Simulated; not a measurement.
**CHBe (doublet): the correlation ladder at distance C1–H3 = 1.182 Å, 6-31G**

Aim: climb from Hartree-Fock through coupled cluster and multireference methods for CHBe (doublet) at one geometry and basis, and see what each rung misses.

Program: an electronic-structure code, Gaussian basis. Level of theory: 6-31G, core rule «outside noble gas», up to 2 orbitals frozen. These are calculated values, not measurements.

The runs, in order: UHF; CCSD(T) on ROHF; CCSD(T) on UHF; BCCD(T) on ROHF; CISD as a restricted active space (open shells left free, so some higher excitations enter); CCSDT(Q) on ROHF; CCSDT(Q) on UHF; CISDTQ; CCSDTQ on ROHF; CCSDTQ on UHF; CASSCF and MRCISD+Q, 3 electrons in 3 orbitals; CASSCF and NEVPT2, 3 electrons in 3 orbitals; Full CI.

33 further runs of the same task are left out: 14 for a known fault of the program, 15 that didn't finish, 4 set aside as unsound or not needed. Runs told in other sessions of the task aren't counted.

## 1. What is computed

The geometry derives from a PBE0/def2-TZVP stationary point (not a proven minimum). One bond is set to the value named and the two fragments are kept rigid.

3 atoms, charge 0, spin multiplicity 2.

Atoms are counted from 1 here; the program's logs count them from 0.

Bond lengths: C1–Be2 1.624 Å, C1–H3 1.182 Å. Angles: Be2–C1–H3 180.0°.

In the tables R marks a restricted open-shell determinant and U an unrestricted one; 'pair' is the active space of 3 electrons in 3 orbitals; energies count from the table's Hartree-Fock row.

## 2. UHF

Contents of in.yaml:

```yaml
crystal:
  periodic: [false, false, false]
  atoms:
    - {symbol: C, position_ang: [0.000000, 0.000000, 0.147400]}
    - {symbol: Be, position_ang: [0.000000, 0.000000, -1.476800]}
    - {symbol: H, position_ang: [0.000000, 0.000000, 1.329400]}
basis:
  gaussian: {orbitals: 6-31G}
magnetization: {spin_polarized: true, initial_magnetization: 1}
hamiltonian: {xc: hf}
output: {orbitals: {seedname: orbitals}}
```

Launch:

```sh
$ dft run in.yaml --threads 1 --pin off --events-out ev --progress --plain --max-ram 2393MiB
```

The log of the run:

```text
Functional definition: HF
  name "HF"
  cite "Fock, Z. Phys. 61, 126 (1930) doi:10.1007/BF01340294"
  parent pbe
  exchange = exact_x
  correlation = 0
284 factors; integrals over basis functions are off by at most 2.4e-4 eV
mean field evaluation 1: about -1435.3202 eV, gradient 1.5e1 eV
mean field evaluation 2: about -1435.3207 eV, gradient 1.5e1 eV
mean field evaluation 4: about -1437.6320 eV, gradient 2.2e0 eV
mean field evaluation 8: about -1437.7970 eV, gradient 7.1e-1 eV
mean field evaluation 16: about -1440.3299 eV, gradient 3.0e0 eV
mean field evaluation 32: about -1438.4028 eV, gradient 1.4e0 eV
mean field evaluation 64: about -1436.7135 eV, gradient 1.2e1 eV
mean field evaluation 96: about -1437.9055 eV, gradient 1.5e0 eV
mean field -1440.49873015 eV, -52.9373519280 hartree, gradient 3.5e-5 eV, S^2 1.773782; 6 other end points of the search recorded, 0 dependent functions left out
reference -1440.49873015 eV, -52.9373519280 hartree; 6, 5 occupied and 14, 15 virtual orbitals, 284 factors
Total energy: -1440.49873015 eV, -52.9373519280 hartree
```

Run time: 0.3 s. Hardware: 1 thread of AMD EPYC 7B13, shared host.

From the report: ⟨S²⟩ of the determinant 1.774 (pure doublet: 0.75). The determinant of HF (⟨S²⟩ 1.77) is far from a pure spin state, so its energy mixes those of several spin states; that is harmless only where they are near-degenerate.

## 3. CCSD(T) on ROHF

in.yaml: that of step 2 with these lines changed.

```diff
@@ -8,4 +8,3 @@
   gaussian: {orbitals: 6-31G}
-magnetization: {spin_polarized: true, initial_magnetization: 1}
-hamiltonian: {xc: hf}
-output: {orbitals: {seedname: orbitals}}
+magnetization: {spin_polarized: false, initial_magnetization: 1}
+correlation: {method: ccsd_t, electrons: outside_noble_gas}
```

Same command.

The log of the run, shortened:

```text
Functional definition: HF
  name "HF"
  cite "Fock, Z. Phys. 61, 126 (1930) doi:10.1007/BF01340294"
  parent pbe
[...]
284 factors; integrals over basis functions are off by at most 2.4e-4 eV
[...]
mean field -1438.49407669 eV, -52.8636822721 hartree, gradient 4.1e-6 eV, S^2 0.750000; 9 other end points of the search recorded, 0 dependent functions left out
[...]
determinant -1438.49407669 eV, -52.8636822721 hartree, with singles and doubles -1441.07337728 eV, -52.9584698204 hartree
determinant -1437.74120818 eV, -52.8360148646 hartree, with singles and doubles -1441.26713462 eV, -52.9655902712 hartree
determinant -1435.35378112 eV, -52.7482785383 hartree, with singles and doubles -1438.11109684 eV, -52.8496080222 hartree
determinant -1438.49407669 eV, -52.8636822721 hartree, with singles and doubles -1441.10718645 eV, -52.9597122846 hartree
determinant -1437.74120818 eV, -52.8360148646 hartree, with singles and doubles -1441.27385196 eV, -52.9658371290 hartree
unrestricted determinant -1440.49873015 eV, -52.9373519280 hartree, S^2 1.7738
2 core orbitals not correlated: weight in the atoms' cores, before any rotation towards them, 1.000 or more for the frozen orbitals, at most 0.000 for the correlated occupied ones
reference -1437.74120818 eV, -52.8360148646 hartree; 4, 3 occupied and 14, 15 virtual orbitals, 284 factors
second order -2.95028469 eV of doubles, -0.01702205 eV of singles
cycle   1  -3.53264244 eV  change    1.3e-6 eV  update   4.3e-6
perturbative correction -0.14812064 eV, -0.0054433332 hartree
Total energy: -1441.42197126 eV, -52.9712804130 hartree
```

It took 1.8 s on 1 thread of AMD EPYC 7B13, shared host.

From the report: correlation -3.6808 eV; T1 0.038; largest double amplitude 0.16.

## 4. CCSD(T) on UHF

in.yaml: that of step 3 with these lines changed.

```diff
@@ -8,3 +8,3 @@
   gaussian: {orbitals: 6-31G}
-magnetization: {spin_polarized: false, initial_magnetization: 1}
+magnetization: {spin_polarized: true, initial_magnetization: 1}
 correlation: {method: ccsd_t, electrons: outside_noble_gas}
```

The command is unchanged.

The log of the run, shortened:

```text
Functional definition: HF
  name "HF"
  cite "Fock, Z. Phys. 61, 126 (1930) doi:10.1007/BF01340294"
  parent pbe
[...]
284 factors; integrals over basis functions are off by at most 2.4e-4 eV
[...]
mean field -1440.49873015 eV, -52.9373519280 hartree, gradient 9.1e-7 eV, S^2 1.773782; 11 other end points of the search recorded, 0 dependent functions left out
determinant -1440.49873015 eV, -52.9373519280 hartree, with singles and doubles -1442.57759238 eV, -53.0137487058 hartree
determinant -1439.78376675 eV, -52.9110775075 hartree, with singles and doubles -1442.29012667 eV, -53.0031845356 hartree
determinant -1438.51732996 eV, -52.8645368139 hartree, with singles and doubles -1441.07560104 eV, -52.9585515422 hartree
determinant -1438.19291351 eV, -52.8526147293 hartree, with singles and doubles -1441.25697247 eV, -52.9652168193 hartree
determinant -1440.49873015 eV, -52.9373519280 hartree, with singles and doubles -1442.61069049 eV, -53.0149650389 hartree
determinant -1439.78376675 eV, -52.9110775075 hartree, with singles and doubles -1442.44499540 eV, -53.0088758566 hartree
2 core orbitals not correlated: weight in the atoms' cores, before any rotation towards them, 1.000 or more for the frozen orbitals, at most 0.000 for the correlated occupied ones
reference -1440.49873015 eV, -52.9373519280 hartree; 4, 3 occupied and 14, 15 virtual orbitals, 284 factors
second order -1.57865433 eV of doubles, -0.00000000 eV of singles
cycle   1  -2.11196311 eV  change   -2.8e-6 eV  update   3.5e-6
perturbative correction -0.08068902 eV, -0.0029652669 hartree
WARN: the results are in doubt because among natural orbitals full CI differs from the method by +0.258 eV
Total energy: -1442.69138229 eV, -53.0179304077 hartree
In doubt: among natural orbitals full CI differs from the method by +0.258 eV
```

Wall time 2.1 s (1 thread of AMD EPYC 7B13, shared host).

From the report: ⟨S²⟩ of the determinant 1.774 (pure doublet: 0.75); correlation -2.1927 eV; T1 0.021; largest double amplitude 0.16. The determinant of CCSD(T) (⟨S²⟩ 1.77) is far from a pure spin state, so its energy mixes those of several spin states; high orders of coupled cluster remove much of that, low ones don't. The program marks this result as in doubt; its last lines say why.

## 5. BCCD(T) on ROHF

in.yaml: that of step 4 with these lines changed.

```diff
@@ -8,3 +8,3 @@
   gaussian: {orbitals: 6-31G}
-magnetization: {spin_polarized: true, initial_magnetization: 1}
-correlation: {method: ccsd_t, electrons: outside_noble_gas}
+magnetization: {spin_polarized: false, initial_magnetization: 1}
+correlation: {method: bccd_t, electrons: outside_noble_gas}
```

Launched as before.

The log of the run, shortened:

```text
Functional definition: HF
  name "HF"
  cite "Fock, Z. Phys. 61, 126 (1930) doi:10.1007/BF01340294"
  parent pbe
[...]
284 factors; integrals over basis functions are off by at most 2.4e-4 eV
[...]
mean field -1438.49407669 eV, -52.8636822721 hartree, gradient 4.1e-6 eV, S^2 0.750000; 9 other end points of the search recorded, 0 dependent functions left out
[...]
determinant -1438.49407669 eV, -52.8636822721 hartree, with singles and doubles -1441.07337728 eV, -52.9584698204 hartree
determinant -1437.74120818 eV, -52.8360148646 hartree, with singles and doubles -1441.26713462 eV, -52.9655902712 hartree
determinant -1435.35378112 eV, -52.7482785383 hartree, with singles and doubles -1438.11109684 eV, -52.8496080222 hartree
determinant -1438.49407669 eV, -52.8636822721 hartree, with singles and doubles -1441.10718645 eV, -52.9597122846 hartree
determinant -1437.74120818 eV, -52.8360148646 hartree, with singles and doubles -1441.27385196 eV, -52.9658371290 hartree
unrestricted determinant -1440.49873015 eV, -52.9373519280 hartree, S^2 1.7738
2 core orbitals not correlated: weight in the atoms' cores, before any rotation towards them, 1.000 or more for the frozen orbitals, at most 0.000 for the correlated occupied ones
reference -1437.74120818 eV, -52.8360148646 hartree; 4, 3 occupied and 14, 15 virtual orbitals, 284 factors
second order -2.95028469 eV of doubles, -0.01702205 eV of singles
cycle   1  -3.50113021 eV  change    3.2e-2 eV  update   2.4e-2
[...]
cycle  13  -3.50320689 eV  change    8.6e-6 eV  update   7.8e-6
perturbative correction -0.16912246 eV, -0.0062151358 hartree
Total energy: -1441.41353753 eV, -52.9709704791 hartree
```

It took 1.6 s on 1 thread of AMD EPYC 7B13, shared host.

From the report: correlation -3.6723 eV; largest double amplitude 0.16.

## 6. CISD as a restricted active space (open shells left free, so some higher excitations enter)

in.yaml: that of step 5 with these lines changed.

```diff
@@ -9,2 +9,2 @@
 magnetization: {spin_polarized: false, initial_magnetization: 1}
-correlation: {method: bccd_t, electrons: outside_noble_gas}
+correlation: {active_space: {ras: {orbitals: [3, 1, 14], electrons: 7, max_holes: 2, max_particles: 2}, fixed_orbitals: true}}
```

The command is unchanged.

The log of the run:

```text
Functional definition: HF
  name "HF"
  cite "Fock, Z. Phys. 61, 126 (1930) doi:10.1007/BF01340294"
  parent pbe
  exchange = exact_x
  correlation = 0
284 factors; integrals over basis functions are off by at most 2.4e-4 eV
mean field evaluation 1: about -1435.3912 eV, gradient 2.1e1 eV
mean field evaluation 2: about -1435.3917 eV, gradient 2.1e1 eV
mean field evaluation 4: about -1437.7204 eV, gradient 1.2e1 eV
mean field evaluation 8: about -1438.4935 eV, gradient 2.7e-1 eV
mean field evaluation 16: about -1437.7337 eV, gradient 6.8e-1 eV
mean field evaluation 32: about -1437.7493 eV, gradient 2.9e-1 eV
mean field evaluation 64: about -1437.6992 eV, gradient 9.2e-1 eV
mean field evaluation 96: about -1437.7407 eV, gradient 1.9e-1 eV
mean field -1438.49407669 eV, -52.8636822721 hartree, gradient 4.1e-6 eV, S^2 0.750000; 8 other end points of the search recorded, 0 dependent functions left out
reference -1438.49407669 eV, -52.8636822721 hartree; 6, 5 occupied and 14, 15 virtual orbitals, 284 factors
state -1441.02872417 eV, -52.9568288488 hartree
Total energy: -1441.02872417 eV, -52.9568288488 hartree
```

Wall time 0.57 s (1 thread of AMD EPYC 7B13, shared host).

From the report: 980 determinants.

## 7. CCSDT(Q) on ROHF

in.yaml: that of step 6 with these lines changed.

```diff
@@ -9,2 +9,2 @@
 magnetization: {spin_polarized: false, initial_magnetization: 1}
-correlation: {active_space: {ras: {orbitals: [3, 1, 14], electrons: 7, max_holes: 2, max_particles: 2}, fixed_orbitals: true}}
+correlation: {method: ccsdt_q, electrons: outside_noble_gas}
```

Same command.

The log of the run, shortened:

```text
Functional definition: HF
  name "HF"
  cite "Fock, Z. Phys. 61, 126 (1930) doi:10.1007/BF01340294"
  parent pbe
[...]
440 factors; integrals over basis functions are off by at most 2.0e-7 eV
[...]
mean field -1438.49408520 eV, -52.8636825846 hartree, gradient 4.1e-6 eV, S^2 0.750000; 9 other end points of the search recorded, 0 dependent functions left out
[...]
determinant -1438.49408520 eV, -52.8636825846 hartree, with singles and doubles -1441.07339842 eV, -52.9584705973 hartree
determinant -1437.74121129 eV, -52.8360149791 hartree, with singles and doubles -1441.26714638 eV, -52.9655907034 hartree
determinant -1435.35379883 eV, -52.7482791893 hartree, with singles and doubles -1438.11116270 eV, -52.8496104425 hartree
determinant -1438.49408520 eV, -52.8636825846 hartree, with singles and doubles -1441.10720761 eV, -52.9597130620 hartree
determinant -1437.74121129 eV, -52.8360149791 hartree, with singles and doubles -1441.27386178 eV, -52.9658374899 hartree
[...]
unrestricted determinant -1440.49874455 eV, -52.9373524573 hartree, S^2 1.7738
2 core orbitals not correlated: weight in the atoms' cores, before any rotation towards them, 1.000 or more for the frozen orbitals, at most 0.000 for the correlated occupied ones
reference -1437.74121129 eV, -52.8360149791 hartree; 4, 3 occupied and 14, 15 virtual orbitals, 440 factors
second order -2.95031332 eV of doubles, -0.01702193 eV of singles
cycle   1  -3.20039710 eV  change   -2.3e-1 eV  update   9.8e-2
[...]
cycle  26  -3.71402996 eV  change   -2.3e-7 eV  update   3.3e-7
perturbative correction -0.01339055 eV, -0.0004920938 hartree
Total energy: -1441.46863181 eV, -52.9729951564 hartree
```

Wall time 4.3 s (1 thread of AMD EPYC 7B13, shared host).

From the report: correlation -3.7274 eV; T1 0.035; largest double amplitude 0.17.

## 8. CCSDT(Q) on UHF

in.yaml: that of step 7 with these lines changed.

```diff
@@ -8,3 +8,3 @@
   gaussian: {orbitals: 6-31G}
-magnetization: {spin_polarized: false, initial_magnetization: 1}
+magnetization: {spin_polarized: true, initial_magnetization: 1}
 correlation: {method: ccsdt_q, electrons: outside_noble_gas}
```

Same command.

The log of the run, shortened:

```text
Functional definition: HF
  name "HF"
  cite "Fock, Z. Phys. 61, 126 (1930) doi:10.1007/BF01340294"
  parent pbe
[...]
440 factors; integrals over basis functions are off by at most 2.0e-7 eV
[...]
mean field -1440.49874455 eV, -52.9373524573 hartree, gradient 9.1e-7 eV, S^2 1.773782; 11 other end points of the search recorded, 0 dependent functions left out
determinant -1440.49874455 eV, -52.9373524573 hartree, with singles and doubles -1442.57761669 eV, -53.0137495993 hartree
determinant -1439.78378194 eV, -52.9110780660 hartree, with singles and doubles -1442.29014655 eV, -53.0031852664 hartree
determinant -1438.51733850 eV, -52.8645371277 hartree, with singles and doubles -1441.07562167 eV, -52.9585523001 hartree
determinant -1438.19292275 eV, -52.8526150690 hartree, with singles and doubles -1441.25698258 eV, -52.9652171906 hartree
determinant -1440.49874455 eV, -52.9373524573 hartree, with singles and doubles -1442.61071602 eV, -53.0149659772 hartree
determinant -1439.78378194 eV, -52.9110780660 hartree, with singles and doubles -1442.44502596 eV, -53.0088769795 hartree
2 core orbitals not correlated: weight in the atoms' cores, before any rotation towards them, 1.000 or more for the frozen orbitals, at most 0.000 for the correlated occupied ones
reference -1440.49874455 eV, -52.9373524573 hartree; 4, 3 occupied and 14, 15 virtual orbitals, 440 factors
second order -1.57867380 eV of doubles, -0.00000000 eV of singles
cycle   1  -1.87331037 eV  change   -2.9e-1 eV  update   5.2e-2
[...]
perturbative correction -0.02242200 eV, -0.0008239932 hartree
the amplitudes ended above the screening CCSD energy; trying again from the screening CCSD amplitudes
[...]
cycle  25  -2.39056912 eV  change   -1.1e-7 eV  update   5.5e-7
WARN: the amplitudes ended 0.159 eV above the screening CCSD of this reference; a lower solution may exist
Total energy: -1442.47383438 eV, -53.0099356695 hartree
```

It took 6 s on 1 thread of AMD EPYC 7B13, shared host.

From the report: ⟨S²⟩ of the determinant 1.774 (pure doublet: 0.75); correlation -1.9751 eV; T1 0.011; largest double amplitude 0.39. The determinant of CCSDT(Q) (⟨S²⟩ 1.77) is far from a pure spin state, so its energy mixes those of several spin states; high orders of coupled cluster remove much of that, low ones don't. The report marks this result as in doubt.

## 9. CISDTQ

in.yaml: that of step 8 with these lines changed.

```diff
@@ -8,3 +8,3 @@
   gaussian: {orbitals: 6-31G}
-magnetization: {spin_polarized: true, initial_magnetization: 1}
-correlation: {method: ccsdt_q, electrons: outside_noble_gas}
+magnetization: {spin_polarized: false, initial_magnetization: 1}
+correlation: {active_space: {ras: {orbitals: [3, 1, 14], electrons: 7, max_holes: 4, max_particles: 4}, fixed_orbitals: true}}
```

Launched as before.

The log of the run:

```text
Functional definition: HF
  name "HF"
  cite "Fock, Z. Phys. 61, 126 (1930) doi:10.1007/BF01340294"
  parent pbe
  exchange = exact_x
  correlation = 0
284 factors; integrals over basis functions are off by at most 2.4e-4 eV
mean field evaluation 1: about -1435.3912 eV, gradient 2.1e1 eV
mean field evaluation 2: about -1435.3917 eV, gradient 2.1e1 eV
mean field evaluation 4: about -1437.7204 eV, gradient 1.2e1 eV
mean field evaluation 8: about -1438.4935 eV, gradient 2.7e-1 eV
mean field evaluation 16: about -1437.7337 eV, gradient 6.8e-1 eV
mean field evaluation 32: about -1437.7493 eV, gradient 2.9e-1 eV
mean field evaluation 64: about -1437.6992 eV, gradient 9.2e-1 eV
mean field evaluation 96: about -1437.7407 eV, gradient 1.9e-1 eV
mean field -1438.49407669 eV, -52.8636822721 hartree, gradient 4.1e-6 eV, S^2 0.750000; 8 other end points of the search recorded, 0 dependent functions left out
reference -1438.49407669 eV, -52.8636822721 hartree; 6, 5 occupied and 14, 15 virtual orbitals, 284 factors
state -1442.45250686 eV, -53.0091518978 hartree
Total energy: -1442.45250686 eV, -53.0091518978 hartree
```

Wall time 2.9 s (1 thread of AMD EPYC 7B13, shared host).

From the report: 95,280 determinants.

## 10. CCSDTQ on ROHF

in.yaml: that of step 9 with these lines changed.

```diff
@@ -9,2 +9,2 @@
 magnetization: {spin_polarized: false, initial_magnetization: 1}
-correlation: {active_space: {ras: {orbitals: [3, 1, 14], electrons: 7, max_holes: 4, max_particles: 4}, fixed_orbitals: true}}
+correlation: {method: ccsdtq, electrons: outside_noble_gas}
```

Same command.

The log of the run, shortened:

```text
Functional definition: HF
  name "HF"
  cite "Fock, Z. Phys. 61, 126 (1930) doi:10.1007/BF01340294"
  parent pbe
[...]
440 factors; integrals over basis functions are off by at most 2.0e-7 eV
[...]
mean field -1438.49408520 eV, -52.8636825846 hartree, gradient 4.1e-6 eV, S^2 0.750000; 9 other end points of the search recorded, 0 dependent functions left out
[...]
determinant -1438.49408520 eV, -52.8636825846 hartree, with singles and doubles -1441.07339842 eV, -52.9584705973 hartree
determinant -1437.74121129 eV, -52.8360149791 hartree, with singles and doubles -1441.26714638 eV, -52.9655907034 hartree
determinant -1435.35379883 eV, -52.7482791893 hartree, with singles and doubles -1438.11116270 eV, -52.8496104425 hartree
determinant -1438.49408520 eV, -52.8636825846 hartree, with singles and doubles -1441.10720761 eV, -52.9597130620 hartree
determinant -1437.74121129 eV, -52.8360149791 hartree, with singles and doubles -1441.27386178 eV, -52.9658374899 hartree
[...]
unrestricted determinant -1440.49874455 eV, -52.9373524573 hartree, S^2 1.7738
2 core orbitals not correlated: weight in the atoms' cores, before any rotation towards them, 1.000 or more for the frozen orbitals, at most 0.000 for the correlated occupied ones
reference -1437.74121129 eV, -52.8360149791 hartree; 4, 3 occupied and 14, 15 virtual orbitals, 440 factors
second order -2.95031332 eV of doubles, -0.01702193 eV of singles
cycle   1  -3.20039710 eV  change   -2.3e-1 eV  update   9.8e-2
[...]
cycle  27  -3.72569473 eV  change   -3.1e-7 eV  update   2.7e-7
Total energy: -1441.46690602 eV, -52.9729317349 hartree
```

Wall time 25 s (1 thread of AMD EPYC 7B13, shared host).

From the report: correlation -3.7257 eV; T1 0.035; largest double amplitude 0.17.

(Part 1 of 2 ends here.)
